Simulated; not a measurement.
# AgPt3: stress in a strained cell

AgPt3 is deformed so: equal xy, yz and zx engineering shear strains of -2 %. What stress and forces result, by LAPW, PAW and all-electron datasets made for the crystal?

Computed with an electronic-structure code (DFT LDA, scalar-relativistic, unless a step's input says otherwise).

### 1 The system as given

The structure is cubic, space group Pm-3m (No. 221). The conventional cell has a = 3.900 Å, b = 3.900 Å, c = 3.900 Å, α = 90.00°, β = 90.00°, γ = 90.00°. Around Ag (site symmetry m-3m) lie 12 Pt at 2.76 Å. Pt (site symmetry 4/mmm) is surrounded by 4 Ag at 2.76 Å and 8 Pt at 2.76 Å.

Coordinates:

```
CELL_PARAMETERS angstrom
3.90000 0.00000 0.00000
0.00000 3.90000 0.00000
0.00000 0.00000 3.90000
ATOMIC_POSITIONS crystal
Ag 0.00000 0.00000 0.00000
Pt 0.00000 0.50000 0.50000
Pt 0.50000 0.00000 0.50000
Pt 0.50000 0.50000 0.00000
```

Atoms are numbered in the order of the input: Ag1, Pt2, Pt3, Pt4.

### 2 The deformed structure

Space group Pm-3m before, R-3m after.

### 3 Full-potential LAPW

File input.yaml:

```yaml
crystal:
  lattice:
    - [3.9, -0.039, -0.039]
    - [-0.039, 3.9, -0.039]
    - [-0.039, -0.039, 3.9]
  atoms:
    - { symbol: Ag, position: [0.0, 0.0, 0.0] }
    - { symbol: Pt, position: [0.0, 0.5, 0.5] }
    - { symbol: Pt, position: [0.5, 0.0, 0.5] }
    - { symbol: Pt, position: [0.5, 0.5, 0.0] }
kpoints:
  mp_grid: { grid: [9, 9, 9] }
  band_path:
    path:
      - [0.0, 0.0, 0.0]
      - [0.5, 0.0, 0.0]
      - [0.5, -0.5, 0.5]
      - [0.4804921086, -0.5195078914, 0.4804921086]
      - [0.4804921086, 0.4804921086, 0.4804921086]
      - [0.0, 0.0, 0.0]
      - [0.5, -0.5, 0.0]
    npoints: 5
scf:
  occupations: { method: fermi_dirac, width: 0.08 }
hamiltonian:
  xc: lda
  pseudopotentials: { kind: all_electron, lapw: { basis_error: 0.0005 } }
output:
  forces: true
  stress: true
  eigenvalues: true
```

The run is started by

```
> dft run input.yaml --threads 1 --pin off --max-ram 4096MiB --backend cpu --events-out ev --progress --plain --runs-dir out
```

What it wrote, shortened:

```text
LAPW: plane waves up to 8.889 Å⁻¹, error target 5.0e-4 eV per atom; small_component_spin mean_spin; Ag in spheres of 1.365 Å, 29 of its electrons in bands, Dirac shells []; Pt in spheres of 1.365 Å, 42 of its electrons in bands, Dirac shells []
[...]
Pseudopotentials: kind: all_electron
Pseudopotential: Ag, LAPW, valence charge 29, Koelling and Harmon's equation, gaussian nucleus
Pseudopotential: Pt, LAPW, valence charge 42, Koelling and Harmon's equation, gaussian nucleus
Functional definition: SPW92
[...]
Crystal: 4 atoms, lattice volume = 59.301 Å³
Basis set: ecut = 301.0284967744401 eV, 727 PW (Γ), exchange–correlation at level 2
Bands: 93, of which v1, the nominal top of the filled ones, is band 78 counted from 1 (77 counted from 0)
Symmetry: 12 space group operations
Space group: R-3m (ITA 166), of the structure as read, at distance tolerance 3.9e-5 Å
k-points: 85 of 729
[...]
SCF iter   1: F=—  HF=-1646563.873694 eV  |F-HF|=—  |Δ(HF+E_count)|=         —  Δρ=3.16e-2  dr2=3.21e-1  ethr=2.07e-4  ⟨swp⟩=3.0  Hψ=48888  notcnv=0
[...]
the basis was enlarged: its passes take 1.3 MiB over the memory plan, 1 of 1 planned eigensolver slots
[...]
SCF iter  12: F=-1646562.409372 eV  HF=-1646562.409372 eV  |F-HF|=6.43e-8  |Δ(HF+E_count)|=   1.89e-8  Δρ=2.22e-6  dr2=4.69e-9  ethr=2.17e-11  ⟨swp⟩=2.0  Hψ=23080  notcnv=0
[...]
NSCF: frozen V_eff on 31 k-points
SCF converged after 12 iterations
Free energy (F): -1646562.409372 eV
[...]
E sigma→0 (E₀):  -1646562.374819 eV
Entropy (-TS):   -0.069107 eV (-17.277 meV/atom)
Fermi energy:    27.077855 eV
[...]
--- Forces (eV/Å), atoms counted from 1 ---
  atom   1  Ag     0.00000000     0.00000000     0.00000000
  atom   2  Pt    -0.00000000     0.00000000     0.00000000
  atom   3  Pt    -0.00000000    -0.00000000     0.00000000
  atom   4  Pt    -0.00000000    -0.00000000     0.00000000
[...]
--- Stress (GPa, compression-positive) ---
        2.680810       2.172403       2.172403
        2.172403       2.680810       2.172403
        2.172403       2.172403       2.680810
  P = ⅓ Tr σ = 2.6808 GPa (26.808 kbar)
--- Band table (eV; the first three rows and the last of 85) ---
[...]
```

Wall time 2.8 min (1 thread of Intel Xeon 6975P-C (Granite Rapids), shared host); peak memory 1.4 GiB.

Read from it: pressure 2.68 GPa; no gap.

### 4 PAW on the default files

File input.yaml:

```yaml
crystal:
  lattice:
    - [3.9, -0.039, -0.039]
    - [-0.039, 3.9, -0.039]
    - [-0.039, -0.039, 3.9]
  atoms:
    - { symbol: Ag, position: [0.0, 0.0, 0.0] }
    - { symbol: Pt, position: [0.0, 0.5, 0.5] }
    - { symbol: Pt, position: [0.5, 0.0, 0.5] }
    - { symbol: Pt, position: [0.5, 0.5, 0.0] }
kpoints:
  mp_grid: { grid: [9, 9, 9] }
scf:
  occupations: { method: fermi_dirac, width: 0.08 }
hamiltonian:
  xc: lda
  pseudopotentials: { kind: paw }
output:
  forces: true
  stress: true
  eigenvalues: true
  efg: { contact_densities: true }
  write_density: true
  write_potential: true
  elf: true
  volumetric_format: npy
```

The run is started by

```
> dft run input.yaml --threads 1 --pin off --max-ram 4096MiB --backend cpu --events-out ev --progress --plain --runs-dir out
```

What it wrote:

```text
Ag, Pt: output.efg is read without spin–orbit coupling, which moves field gradients at and beside such atoms by some per cent and up to a factor of two; PAW files take it under magnetization.noncollinear and magnetization.spin_orbit
Engine: dft
Pseudopotentials: kind: paw
Pseudopotential: Ag, paw, valence charge 19, recommended cutoff 420 eV (normal)
Pseudopotential: Pt, paw, valence charge 18, recommended cutoff 420 eV (normal)
Functional definition: SPW92
  exchange = slater_x
  correlation = pw_c
Crystal: 4 atoms, lattice volume = 59.301 Å³
Basis set: ecut = 420 eV, 1165 PW (Γ)
Bands: 44, of which v1, the nominal top of the filled ones, is band 37 counted from 1 (36 counted from 0)
Symmetry: 12 space group operations
Space group: R-3m (ITA 166), of the structure as read, at distance tolerance 3.9e-5 Å
k-points: 85 of 729
Non-local potential: Ag, projectors of the file, l = 0: 3, l = 1: 2, l = 2: 2, l = 3: 1
Non-local potential: Pt, projectors of the file, l = 0: 3, l = 1: 2, l = 2: 2, l = 3: 1
PAW form: soft (Blöchl's): semilocal exchange-correlation on the pseudo side does not see the compensation charge
PAW frozen core: Ag, regenerated for the run's functional, and the local potential with it (the file was generated under x = pbe(κ = 0.804, μ = 0.2195149727645171), c = pbe(β = 0.06672455060314922))
PAW frozen core: Pt, regenerated for the run's functional, and the local potential with it (the file was generated under x = pbe(κ = 0.804, μ = 0.2195149727645171), c = pbe(β = 0.06672455060314922))
PAW one-centre angular grid: Ag, 590 points (default); XC on 64 Gauss nodes
PAW one-centre angular grid: Pt, 590 points (default); XC on 64 Gauss nodes
Initial density: superposition of atomic densities (neutral atoms: chi_scale 0, normalization atom), corrected by the library's trained network
Initial wavefunctions: pseudopotential atomic-orbital guess
Functional: x = slater, c = lda
SCF iter   1: F=—  HF=-44193.045710 eV  |F-HF|=—  |Δ(HF+E_count)|=         —  Δρ=1.01e-2  dr2=4.28e-2  ethr=1.77e-3  ⟨swp⟩=6.0  Hψ=12345  notcnv=0  defer=34
preconditioner: auto → Kerker (q_TF=auto, 2.824 Å⁻¹)  [metal: Δε(μ)=0.014 eV  Ē_g=9.679 eV  σ=0.080 eV  W_gap=0.04  n_scr=24 (ndim 8)  ℏωp=30.9 eV  f_vac=0.000  D(μ)=3.37/eV (n_scr^D=26)]
SCF iter   2: F=—  HF=-44193.039404 eV  |F-HF|=—  |Δ(HF+E_count)|=   6.31e-3  Δρ=4.54e-3  dr2=7.68e-3  ethr=5.87e-5  ⟨swp⟩=2.2  Hψ=5828  notcnv=0  defer=57
SCF iter   3: F=—  HF=-44193.037347 eV  |F-HF|=—  |Δ(HF+E_count)|=   2.06e-3  Δρ=8.71e-4  dr2=2.78e-4  ethr=1.05e-5  ⟨swp⟩=2.0  Hψ=4689  notcnv=0  defer=58
SCF iter   4: F=—  HF=-44193.037281 eV  |F-HF|=—  |Δ(HF+E_count)|=   6.59e-5  Δρ=1.37e-4  dr2=1.33e-5  ethr=3.81e-7  ⟨swp⟩=2.4  Hψ=5983  notcnv=0  defer=58
SCF iter   5: F=—  HF=-44193.037275 eV  |F-HF|=—  |Δ(HF+E_count)|=   6.10e-6  Δρ=3.29e-5  dr2=1.06e-6  ethr=1.82e-8  ⟨swp⟩=2.4  Hψ=5824  notcnv=0  defer=58
SCF iter   6: F=-44193.037274 eV  HF=-44193.037274 eV  |F-HF|=6.32e-8  |Δ(HF+E_count)|=   2.97e-7  Δρ=8.79e-6  dr2=7.85e-8  ethr=1.37e-10  ⟨swp⟩=11.1  Hψ=23603  notcnv=0
SCF 1 converged in 6 iterations: F = -44193.037274 eV  dr2 = 7.85e-8
SCF converged after 6 iterations
Free energy (F): -44193.037274 eV
Harris-Foulkes:  -44193.037274 eV  (|F-HF|=6.32e-8)
Internal energy: -44192.968036 eV  (E = F + TS)
E sigma→0 (E₀):  -44193.002655 eV
Entropy (-TS):   -0.069238 eV (-17.310 meV/atom)
Fermi energy:    22.473061 eV
--- Per-component energies (eV) ---
  E_band       = -560.397762
  E_kinetic    = 2448.084998
  E_local      = -6329.138158  (includes V_loc(G=0)·N_el)
  E_nonlocal   = 707.553851
  E_hartree    = 2528.395856
  E_xc         = -967.629947
  E_vxc        = -1146.460137  (∫ρ·V_xc dr)
  E_paw        = -31303.086707  (= ΣΔE_a)
  E_vpaw       = -1297.235598  (= ΣTr[D̂ρ^β])
  E_aug_tail   = 0.000747  (compensation charges beyond the density's cutoff)
  E_ewald      = -11279.265090
  E_core_change = 2.116416  (= ΣΔE_core)
  E_smearing   = -0.069238  (= −TS)
  E_closure    = 0.000000  (closes the sum)
  Σ components = -44193.037274   (vs F -44193.037274, Δ=0.00e0)
--- Forces (eV/Å), atoms counted from 1 ---
  atom   1  Ag     0.00000000     0.00000000     0.00000000
  atom   2  Pt     0.00000000    -0.00000000    -0.00000000
  atom   3  Pt     0.00000000     0.00000000     0.00000000
  atom   4  Pt    -0.00000000    -0.00000000     0.00000000
  max |Σ_I F_I| component: 2.58e-29 eV/Å
--- Stress (GPa, compression-positive) ---
        2.668139       2.174228       2.174228
        2.174228       2.668139       2.174228
        2.174228       2.174228       2.668139
  P = ⅓ Tr σ = 2.6681 GPa (26.681 kbar)
--- PAW observables at the nuclei: V_zz in 10²¹ V/m², potentials from the cell's mean, atoms counted from 1 ---
  atom   1  Ag V_zz =    -0.773225   η = 0.0000   by run symmetry: allowed
            electrostatic potential = -7491.838026 V   contact ρ = 944550.606080 e/Å³
  atom   2  Pt V_zz =    +1.248239   η = 0.3256   by run symmetry: allowed
            electrostatic potential = -16128.092326 V   contact ρ = 12038556.055357 e/Å³
  atom   3  Pt V_zz =    +1.248239   η = 0.3256   by run symmetry: allowed
            electrostatic potential = -16128.092326 V   contact ρ = 12038556.055357 e/Å³
  atom   4  Pt V_zz =    +1.248239   η = 0.3256   by run symmetry: allowed
            electrostatic potential = -16128.092326 V   contact ρ = 12038556.055357 e/Å³
--- Band table (eV; the first three rows and the last of 85) ---
  k-point 0: bands = ["-75.8940", "-75.8575", "-75.8575", "-69.1887", "-32.7719", "-32.7416", "-32.7416", "-30.2194", "-30.2194", "-30.1559", "-29.9542", "-29.9417", "-29.9417", "-29.8576", "-29.8460", "-29.8460", "12.6230", "15.4026", "15.4026", "15.5770", "15.8258", "15.8351", "15.8351", "18.2583", "18.2583", "18.6021", "20.0965", "20.0965", "21.8653", "21.8653", "21.9425", "22.0770", "22.0770", "22.7765", "23.2418", "23.2418", "23.2915", "24.3908", "24.4065", "24.4065", "31.1680", "31.1680", "32.6357", "33.5694"]
  k-point 1: bands = ["-75.8930", "-75.8584", "-75.8575", "-69.1887", "-32.7715", "-32.7413", "-32.7412", "-30.2146", "-30.2101", "-30.1503", "-29.9546", "-29.9442", "-29.9425", "-29.8662", "-29.8523", "-29.8507", "12.7867", "15.4776", "15.5129", "15.6838", "15.8948", "15.9255", "15.9318", "18.2132", "18.3316", "18.6241", "19.9851", "20.1236", "21.4334", "21.4832", "21.8503", "21.9270", "22.0164", "22.5858", "22.6585", "22.7355", "23.2553", "23.6209", "25.3363", "25.3389", "30.9949", "31.3708", "33.0080", "33.6602"]
  k-point 2: bands = ["-75.8902", "-75.8612", "-75.8575", "-69.1887", "-32.7703", "-32.7405", "-32.7403", "-30.2019", "-30.1840", "-30.1345", "-29.9557", "-29.9518", "-29.9444", "-29.8962", "-29.8634", "-29.8631", "13.2631", "15.6568", "15.8176", "15.9963", "16.0809", "16.2093", "16.2191", "18.0077", "18.5340", "18.7573", "19.6688", "20.1948", "20.4731", "20.5213", "21.3794", "21.8411", "21.8600", "21.9448", "21.9894", "22.0907", "22.3070", "23.2504", "26.8122", "26.8153", "30.6036", "30.9138", "33.3437", "33.3944"]
  k-point 84: bands = ["-75.8719", "-75.8709", "-75.8658", "-69.1887", "-32.7754", "-32.7453", "-32.7448", "-30.3466", "-30.1082", "-30.1081", "-30.1055", "-29.9165", "-29.9160", "-29.8384", "-29.8382", "-29.8208", "15.1597", "15.2286", "15.2882", "15.8055", "17.8004", "17.8081", "18.1361", "18.2503", "18.5342", "18.5443", "18.8939", "18.9765", "20.7850", "21.0335", "21.2189", "21.4949", "21.7128", "21.7607", "22.1011", "22.2263", "22.8434", "22.9315", "23.3078", "23.5101", "27.9214", "28.2293", "28.6214", "29.9072"]
```

Run time: 8 s. Hardware: 1 thread of Intel Xeon 6975P-C (Granite Rapids), shared host; peak memory 0.56 GiB.

In short: pressure 2.67 GPa; no gap; Vzz Ag1 -0.77 (η = 0.00), Pt2 1.25 (η = 0.33) (10²¹ V/m²).

The fields are shown in the conventional cell of this run's space group, carried over from its grid by interpolation.

Density in a lattice plane of the grid's cell (edges 5.57 and 5.57 Å, at 0.000 of the third edge), which holds Ag and Pt.

Values in e/Å³, 12 rows by 12 columns:
```
 9.94  2.30  0.35  0.38  2.20  7.28  7.49  2.40  0.42  0.32  2.06  9.44
 1.13  0.35  0.25  0.40  1.15  2.17  1.28  0.43  0.25  0.32  0.98  2.06
 0.32  0.38  0.40  0.37  0.40  0.40  0.37  0.40  0.38  0.32  0.32  0.32
 1.35  2.20  1.15  0.40  0.27  0.43  1.28  2.21  1.21  0.38  0.25  0.42
 7.72  7.28  2.17  0.40  0.43  2.36  7.49  7.47  2.21  0.40  0.43  2.40
12.01  7.49  1.28  0.37  1.28  7.49 12.01  7.49  1.28  0.37  1.28  7.49
 7.72  2.40  0.43  0.40  2.21  7.47  7.49  2.36  0.43  0.40  2.17  7.28
 1.35  0.42  0.25  0.38  1.21  2.21  1.28  0.43  0.27  0.40  1.15  2.20
 0.32  0.32  0.32  0.32  0.38  0.40  0.37  0.40  0.40  0.37  0.40  0.38
 1.13  2.06  0.98  0.32  0.25  0.43  1.28  2.17  1.15  0.40  0.25  0.35
 9.94  9.44  2.06  0.32  0.42  2.40  7.49  7.28  2.20  0.38  0.35  2.30
21.16  9.94  1.13  0.32  1.35  7.72 12.01  7.72  1.35  0.32  1.13  9.94
```
Columns run along the first of these edges and rows up along the second, over one cell in 12 and 12 even steps from the bottom left corner. Atoms in the plane (fractional): Ag at (0.00, 0.00), Pt at (1.00, 0.50), Pt at (0.50, 0.50), Pt at (0.50, 0.00).

ELF in the same plane.

Ten even steps from ' ' (0.17) to '@' (0.87):
```
%%**==::    ..::==**######**++--::      ::++##%%
++==::      ..::--++******++--....    ..--==****
::..        ....::======--::....        ::--==--
        ..........::::::........          ......
  ..................................            
::::::::..................::::::::....        ..
==++++==::............::--==++++--::..    ....--
******++--..........--++********==::........--++
######++--........--++**######**--........--++**
####**++::......::++**######**++::......::++**##
##**++--........--**######**++--........--++####
**++--........::==********++--..........--++****
==--....    ..::--++++==--::............::==++++
::..        ....::::::::..................::::::
              ..................................
  ......          ........::::::..........      
::--==--::        ....::--======::....        ..
++****==--..    ....--++******++--::..      ::==
%%%%##++::      ::--++**######**==::..    ::==**
@@%%**==..    ..--++##########++--..    ..==**%%
```
Columns run along the first of these edges and rows up along the second, over one cell in 24 and 20 even steps from the bottom left corner. Atoms in the plane (fractional): Ag at (0.00, 0.00), Pt at (1.00, 0.50), Pt at (0.50, 0.50), Pt at (0.50, 0.00).

Both are smooth fields of the valence electrons: close to the nuclei they are not physical.

### 5 All-electron PAW on datasets made for the crystal

Changes to input.yaml since step 4:

```diff
@@ -16,3 +16,3 @@
   xc: lda
-  pseudopotentials: { kind: paw }
+  pseudopotentials: { kind: all_electron, datasets: crystal }
 output:
@@ -22,5 +22 @@
   efg: { contact_densities: true }
-  write_density: true
-  write_potential: true
-  elf: true
-  volumetric_format: npy
```

The run is started by

```
> dft run input.yaml --threads 1 --pin off --max-ram 4096MiB --backend cpu --events-out ev --progress --plain --runs-dir out
```

What it wrote, shortened:

```text
[...]
Ag, Pt: output.efg is read without spin–orbit coupling, which moves field gradients at and beside such atoms by some per cent and up to a factor of two; PAW files take it under magnetization.noncollinear and magnetization.spin_orbit
[...]
Pseudopotentials: kind: all_electron
Pseudopotential: Ag, paw, valence charge 19, recommended cutoff 280 eV (normal), Koelling and Harmon's equation, gaussian nucleus
Pseudopotential: Pt, paw, valence charge 18, recommended cutoff 280 eV (normal), Koelling and Harmon's equation, gaussian nucleus
Functional definition: SPW92
[...]
Crystal: 4 atoms, lattice volume = 59.301 Å³
Basis set: ecut = 280 eV, 619 PW (Γ)
Bands: 44, of which v1, the nominal top of the filled ones, is band 37 counted from 1 (36 counted from 0)
Symmetry: 12 space group operations
Space group: R-3m (ITA 166), of the structure as read, at distance tolerance 3.9e-5 Å
[...]
--- Stress (GPa, compression-positive) ---
        2.683586       2.172497       2.172497
        2.172497       2.683586       2.172497
        2.172497       2.172497       2.683586
  P = ⅓ Tr σ = 2.6836 GPa (26.836 kbar)
--- PAW observables at the nuclei: V_zz in 10²¹ V/m², potentials from the cell's mean, atoms counted from 1 ---
  atom   1  Ag V_zz =    -0.784865   η = 0.0000   by run symmetry: allowed
            electrostatic potential = -7487.689096 V   contact ρ = 944531.504179 e/Å³
  atom   2  Pt V_zz =    +1.267178   η = 0.3550   by run symmetry: allowed
            electrostatic potential = -16121.630227 V   contact ρ = 12031195.327116 e/Å³
  atom   3  Pt V_zz =    +1.267178   η = 0.3550   by run symmetry: allowed
            electrostatic potential = -16121.630227 V   contact ρ = 12031195.327153 e/Å³
  atom   4  Pt V_zz =    +1.267178   η = 0.3550   by run symmetry: allowed
            electrostatic potential = -16121.630226 V   contact ρ = 12031195.327111 e/Å³
--- Band table (eV; the first three rows and the last of 85) ---
[...]
```

It took 42 s on 1 thread of Intel Xeon 6975P-C (Granite Rapids), shared host; peak memory 1.4 GiB.

Result: pressure 2.68 GPa; no gap; Vzz Ag1 -0.78 (η = 0.00), Pt2 1.27 (η = 0.36) (10²¹ V/m²).

### 6 Side by side

Stress (GPa, compression positive):

```
          method    xx    yy    zz    yz    xz    xy
            LAPW  2.68  2.68  2.68  2.17  2.17  2.17
             PAW  2.67  2.67  2.67  2.17  2.17  2.17
crystal datasets  2.68  2.68  2.68  2.17  2.17  2.17
```

```
          method  pressure (GPa)  Vzz Ag1 (10²¹ V/m²)  Vzz Pt2 (10²¹ V/m²)  SCF cycles, by the record's count
            LAPW            2.68                    –                    –                                 12
             PAW            2.67                -0.77                 1.25                                  6
crystal datasets            2.68                -0.78                 1.27                                 11
```

### 7 Results

| quantity | value |
| --- | --- |
| pressure | LAPW 2.68, PAW 2.67, crystal datasets 2.68 GPa |
| largest shear or deviatoric stress (LAPW) | 2.17 GPa |

What this shows: The largest part of the stress beyond the pressure is 2.17 GPa in size; the atoms are carried along and not relaxed. No run of the undeformed cell stands beside it, so pressure and stress hold what the given cell had before the change, as far as its symmetry allows. PAW: stress within 0.02 GPa of LAPW. Crystal datasets: stress within 0.01 GPa of LAPW. Spin-orbit coupling is left out, though the cell holds Pt; in elements this heavy it can shift bands and gaps by tenths of an eV.
